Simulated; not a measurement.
# CaO: a listed cell, distorted in several ways

A set of self-consistent runs on CaO under further strains and shifts, swapped elements, distortions that keep the symmetry, to map its energy surface near the listed cell.

Program: an electronic-structure code. Level of theory: DFT PBEsol, scalar-relativistic, plane waves, PAW. These are calculated values, not measurements.

### 1 Starting point

It takes space group P6_3/mmc (No. 194, hexagonal). The conventional cell has a = 3.992 Å, b = 3.992 Å, c = 4.785 Å, α = 90.00°, β = 90.00°, γ = 120.00°. Ca (site symmetry -6m2) is surrounded by 5 O at 2.30 to 2.39 Å. Around O (site symmetry -6m2) lie 5 Ca at 2.30 to 2.39 Å.

Structure file:

```xyz
4
Lattice="3.9920 0.0000 0.0000 -1.9960 3.4572 0.0000 0.0000 0.0000 4.7848" Properties=species:S:1:pos:R:3 pbc="T T T"
Ca    0.0000    2.3048    3.5886
Ca    1.9960    1.1524    1.1962
O     0.0000    2.3048    1.1962
O     1.9960    1.1524    3.5886
```

The structure comes from the Materials Project (structure only).

### 2 Substitution of an element, cell strained: Ca → Ba, first probe

The change: Ba takes all sites of Ca, and lengths are scaled by 1.097 as a first guess of the size; strain xx, yy, zz, yz, xz, xy = +4.1, +4.1, -1.9, +0.0, +0.0, +0.0 %.

Contents of input.yaml:

```yaml
crystal:
  lattice:
    - [4.5582180972, 0.0, 0.0]
    - [-2.2791090485, 3.9475326682, 0.0]
    - [0.0, 0.0, 5.1486958134]
  atoms:
    - { symbol: Ba, position: [0.33333333, 0.66666667, 0.75] }
    - { symbol: Ba, position: [0.66666667, 0.33333333, 0.25] }
    - { symbol: O, position: [0.33333333, 0.66666667, 0.25] }
    - { symbol: O, position: [0.66666667, 0.33333333, 0.75] }
basis:
  ecutwfc: 420
kpoints:
  mp_grid: { grid: [6, 6, 4] }
hamiltonian:
  xc: pbesol
scf:
  occupations: { method: gaussian, width: 0.1 }
output:
  forces: true
  stress: true
  eigenvalues: true
```

Started as:

```console
dft run input.yaml --threads 1 --pin off --max-ram 1331MiB --backend cpu --events-out ev --progress --plain --runs-dir out
```

Standard output, cut to the lines that bear on the results:

```text
Warning: RAYON_NUM_THREADS=1 ignored (pool sized by the plan → 1); use --threads N
[...]
Pseudopotentials: kind: paw
Pseudopotential: Ba, paw, valence charge 10, recommended cutoff 420 eV (normal), Ba.paw
Pseudopotential: O, paw, valence charge 6, recommended cutoff 420 eV (normal), O.paw
Functional definition: PBEsol
[...]
Crystal: 4 atoms, lattice volume = 92.644 Å³
Basis set: ecut = 420 eV, 1823 PW (Γ), exchange–correlation on 64×64×72 points (8 copies of the dense FFT grid, shifted against one another)
Bands: 20, of which v1, the nominal top of the filled ones, is band 16 counted from 1 (15 counted from 0)
Symmetry: 24 space group operations
Space group: P63/mmc (ITA 194), of the structure as read, at distance tolerance 4.5e-5 Å
k-points: 21 of 144
[...]
SCF iter   1: F=—  HF=-12851.903334 eV  |F-HF|=—  |Δ(HF+E_count)|=         —  Δρ=9.72e-3  dr2=7.57e-2  ethr=1.77e-3  ⟨swp⟩=6.5  Hψ=2464  notcnv=0
[...]
SCF iter   7: F=-12851.889112 eV  HF=-12851.889112 eV  |F-HF|=3.93e-10  |Δ(HF+E_count)|=   1.47e-7  Δρ=2.17e-6  dr2=4.77e-9  ethr=3.13e-10  ⟨swp⟩=6.3  Hψ=2038  notcnv=0
[...]
SCF converged after 7 iterations
Free energy (F): -12851.889112 eV
[...]
E sigma→0 (E₀):  -12851.889112 eV
Fermi energy:    8.796458 eV
[...]
--- Forces (eV/Å), atoms counted from 1 ---
  atom   1  Ba    -0.00000000     0.00000000     0.00000000
  atom   2  Ba     0.00000000    -0.00000000     0.00000000
  atom   3  O      0.00000000     0.00000000     0.00000000
  atom   4  O     -0.00000000    -0.00000000     0.00000000
[...]
--- Stress (GPa, compression-positive) ---
        1.102478       0.000000       0.000000
        0.000000       1.102478       0.000000
        0.000000       0.000000      10.163853
  P = ⅓ Tr σ = 4.1229 GPa (41.229 kbar)
--- Band table (eV; the first three rows and the last of 21) ---
  k-point 0: bands = ["-18.1061", "-17.5850", "-7.9419", "-7.5774", "-4.2887", "-3.5012", "-3.5012", "-2.7590", "-2.7590", "-2.5127", "5.7777", "5.7777", "6.4027", "6.4027", "7.2191", "8.0004", "9.5925", "11.9367", "11.9367", "13.5354"]
[...]
```

It took 5.8 s on 1 thread of an x86-64 CPU, shared host; peak memory 0.37 GiB.

### 3 One element swapped, cell strained: Ca → Ba

Changes to input.yaml since step 2:

```diff
@@ -13,3 +13,3 @@
 kpoints:
-  mp_grid: { grid: [6, 6, 4] }
+  mp_grid: { grid: [9, 9, 6] }
 hamiltonian:
@@ -17,3 +17,3 @@
 scf:
-  occupations: { method: gaussian, width: 0.1 }
+  occupations: { method: gaussian, width: 0.02 }
 output:
```

Started as:

```console
dft run input.yaml --threads 1 --pin off --max-ram 1331MiB --backend cpu --events-out ev --progress --plain --runs-dir out
```

Standard output, cut to the lines that bear on the results:

```text
Warning: RAYON_NUM_THREADS=1 ignored (pool sized by the plan → 1); use --threads N
[...]
Pseudopotentials: kind: paw
Pseudopotential: Ba, paw, valence charge 10, recommended cutoff 420 eV (normal), Ba.paw
Pseudopotential: O, paw, valence charge 6, recommended cutoff 420 eV (normal), O.paw
Functional definition: PBEsol
[...]
Crystal: 4 atoms, lattice volume = 92.644 Å³
Basis set: ecut = 420 eV, 1823 PW (Γ), exchange–correlation on 64×64×72 points (8 copies of the dense FFT grid, shifted against one another)
Bands: 20, of which v1, the nominal top of the filled ones, is band 16 counted from 1 (15 counted from 0)
Symmetry: 24 space group operations
Space group: P63/mmc (ITA 194), of the structure as read, at distance tolerance 4.5e-5 Å
k-points: 48 of 486
[...]
SCF iter   1: F=—  HF=-12851.904555 eV  |F-HF|=—  |Δ(HF+E_count)|=         —  Δρ=9.63e-3  dr2=7.40e-2  ethr=1.77e-3  ⟨swp⟩=7.1  Hψ=5572  notcnv=0
[...]
SCF iter   7: F=-12851.890488 eV  HF=-12851.890488 eV  |F-HF|=3.23e-9  |Δ(HF+E_count)|=   2.37e-7  Δρ=1.77e-6  dr2=4.71e-9  ethr=3.13e-10  ⟨swp⟩=6.6  Hψ=4675  notcnv=0
[...]
SCF converged after 7 iterations
Free energy (F): -12851.890488 eV
[...]
E sigma→0 (E₀):  -12851.890488 eV
Fermi energy:    8.795870 eV
[...]
--- Forces (eV/Å), atoms counted from 1 ---
  atom   1  Ba     0.00000000     0.00000000     0.00000000
  atom   2  Ba    -0.00000000    -0.00000000     0.00000000
  atom   3  O      0.00000000     0.00000000     0.00000000
  atom   4  O     -0.00000000    -0.00000000     0.00000000
[...]
--- Stress (GPa, compression-positive) ---
        1.104961       0.000000       0.000000
        0.000000       1.104961       0.000000
        0.000000       0.000000      10.146130
  P = ⅓ Tr σ = 4.1187 GPa (41.187 kbar)
--- Band table (eV; the first three rows and the last of 48) ---
  k-point 0: bands = ["-18.1061", "-17.5850", "-7.9429", "-7.5783", "-4.2887", "-3.5013", "-3.5013", "-2.7590", "-2.7590", "-2.5127", "5.7771", "5.7771", "6.4021", "6.4021", "7.2182", "7.9994", "9.5923", "11.9366", "11.9366", "13.5353"]
[...]
```

Run time: 12 s. Hardware: 1 thread of an x86-64 CPU, shared host; peak memory 0.4 GiB.

### 4 Substitution of an element, cell strained: O → Se, first probe

Against the listed cell: Se takes all sites of O, and lengths are scaled by 1.134 as a first guess of the size; strain xx, yy, zz, yz, xz, xy = -2.4, -2.4, -5.4, +0.0, +0.0, +0.0 %.

Contents of input.yaml:

```yaml
crystal:
  lattice:
    - [4.4188905199, 0.0, 0.0]
    - [-2.2094452599, 3.8268714468, 0.0]
    - [0.0, 0.0, 5.1337824952]
  atoms:
    - { symbol: Ca, position: [0.33333333, 0.66666667, 0.75] }
    - { symbol: Ca, position: [0.66666667, 0.33333333, 0.25] }
    - { symbol: Se, position: [0.33333333, 0.66666667, 0.25] }
    - { symbol: Se, position: [0.66666667, 0.33333333, 0.75] }
basis:
  ecutwfc: 420
kpoints:
  mp_grid: { grid: [6, 6, 4] }
hamiltonian:
  xc: pbesol
scf:
  occupations: { method: gaussian, width: 0.1 }
output:
  forces: true
  stress: true
  eigenvalues: true
```

Started as:

```console
dft run input.yaml --threads 1 --pin off --max-ram 1331MiB --backend cpu --events-out ev --progress --plain --runs-dir out
```

Standard output, cut to the lines that bear on the results:

```text
Warning: RAYON_NUM_THREADS=1 ignored (pool sized by the plan → 1); use --threads N
[...]
Pseudopotentials: kind: paw
Pseudopotential: Ca, paw, valence charge 10, recommended cutoff 420 eV (normal), Ca.paw
Pseudopotential: Se, paw, valence charge 16, recommended cutoff 420 eV (normal), Se.paw
Functional definition: PBEsol
[...]
Crystal: 4 atoms, lattice volume = 86.815 Å³
Basis set: ecut = 420 eV, 1703 PW (Γ), exchange–correlation on 60×60×72 points (8 copies of the dense FFT grid, shifted against one another)
Bands: 32, of which v1, the nominal top of the filled ones, is band 26 counted from 1 (25 counted from 0)
Symmetry: 24 space group operations
Space group: P63/mmc (ITA 194), of the structure as read, at distance tolerance 4.4e-5 Å
k-points: 21 of 144
[...]
SCF iter   1: F=—  HF=-14440.938064 eV  |F-HF|=—  |Δ(HF+E_count)|=         —  Δρ=3.52e-3  dr2=1.66e-2  ethr=1.77e-3  ⟨swp⟩=7.4  Hψ=3212  notcnv=0
[...]
SCF iter   6: F=-14440.933899 eV  HF=-14440.933899 eV  |F-HF|=5.61e-8  |Δ(HF+E_count)|=   1.43e-6  Δρ=7.90e-6  dr2=5.37e-8  ethr=1.92e-10  ⟨swp⟩=5.8  Hψ=2945  notcnv=0
[...]
SCF converged after 6 iterations
Free energy (F): -14440.933899 eV
[...]
E sigma→0 (E₀):  -14440.933899 eV
Fermi energy:    10.036447 eV
[...]
--- Forces (eV/Å), atoms counted from 1 ---
  atom   1  Ca     0.00000000    -0.00000000     0.00000000
  atom   2  Ca    -0.00000000     0.00000000     0.00000000
  atom   3  Se    -0.00000000    -0.00000000     0.00000000
  atom   4  Se     0.00000000     0.00000000     0.00000000
[...]
--- Stress (GPa, compression-positive) ---
       26.250463       0.000000       0.000000
        0.000000      26.250463       0.000000
        0.000000       0.000000      35.548437
  P = ⅓ Tr σ = 29.3498 GPa (293.498 kbar)
--- Band table (eV; the first three rows and the last of 21) ---
[...]
```

It took 6.3 s on 1 thread of an x86-64 CPU, shared host; peak memory 0.38 GiB.

### 5 One element swapped, cell strained: O → Se

Changes to input.yaml since step 4:

```diff
@@ -13,3 +13,3 @@
 kpoints:
-  mp_grid: { grid: [6, 6, 4] }
+  mp_grid: { grid: [9, 9, 6] }
 hamiltonian:
@@ -17,3 +17,3 @@
 scf:
-  occupations: { method: gaussian, width: 0.1 }
+  occupations: { method: gaussian, width: 0.02 }
 output:
@@ -22 +22,2 @@
   eigenvalues: true
+  populations: true
```

Started as:

```console
dft run input.yaml --threads 1 --pin off --max-ram 1331MiB --backend cpu --events-out ev --progress --plain --runs-dir out
```

Standard output, cut to the lines that bear on the results:

```text
Warning: RAYON_NUM_THREADS=1 ignored (pool sized by the plan → 1); use --threads N
[...]
Pseudopotentials: kind: paw
Pseudopotential: Ca, paw, valence charge 10, recommended cutoff 420 eV (normal), Ca.paw
Pseudopotential: Se, paw, valence charge 16, recommended cutoff 420 eV (normal), Se.paw
Functional definition: PBEsol
[...]
Crystal: 4 atoms, lattice volume = 86.815 Å³
Basis set: ecut = 420 eV, 1703 PW (Γ), exchange–correlation on 60×60×72 points (8 copies of the dense FFT grid, shifted against one another)
Bands: 32, of which v1, the nominal top of the filled ones, is band 26 counted from 1 (25 counted from 0)
Symmetry: 24 space group operations
Space group: P63/mmc (ITA 194), of the structure as read, at distance tolerance 4.4e-5 Å
k-points: 48 of 486
[...]
SCF iter   1: F=—  HF=-14440.940087 eV  |F-HF|=—  |Δ(HF+E_count)|=         —  Δρ=3.50e-3  dr2=1.64e-2  ethr=1.77e-3  ⟨swp⟩=7.9  Hψ=7460  notcnv=0  defer=1
[...]
SCF iter   6: F=-14440.935801 eV  HF=-14440.935801 eV  |F-HF|=5.72e-8  |Δ(HF+E_count)|=   1.70e-6  Δρ=9.35e-6  dr2=6.95e-8  ethr=1.92e-10  ⟨swp⟩=7.2  Hψ=7010  notcnv=0
[...]
SCF converged after 6 iterations
Free energy (F): -14440.935801 eV
[...]
E sigma→0 (E₀):  -14440.935801 eV
Fermi energy:    10.039550 eV
[...]
--- Forces (eV/Å), atoms counted from 1 ---
  atom   1  Ca    -0.00000000    -0.00000000     0.00000000
  atom   2  Ca     0.00000000     0.00000000     0.00000000
  atom   3  Se    -0.00000000    -0.00000000     0.00000000
  atom   4  Se     0.00000000     0.00000000     0.00000000
[...]
--- Stress (GPa, compression-positive) ---
       26.240349       0.000000       0.000000
        0.000000      26.240349       0.000000
        0.000000       0.000000      35.512434
  P = ⅓ Tr σ = 29.3310 GPa (293.310 kbar)
--- Band table (eV; the first three rows and the last of 48) ---
[...]
--- Löwdin populations: 4 sites ---
  site symbol       q [e]
     0     Ca      8.3717
     1     Ca      8.3717
     2     Se     17.2686
     3     Se     17.2686
  spilling = 0.013837 (of n_electrons = 52.000000)
```

Wall time 16 s (1 thread of an x86-64 CPU, shared host); peak memory 0.41 GiB.

Site by site:

| atom | Löwdin electrons |
| --- | --- |
| Ca1 | 8.37 |
| Ca2 | 8.37 |
| Se3 | 17.27 |
| Se4 | 17.27 |

The Löwdin counts miss 0.72 of the 52 electrons, which the atomic orbitals do not span, so they are no charges.

(Part 1 of 2 ends here.)
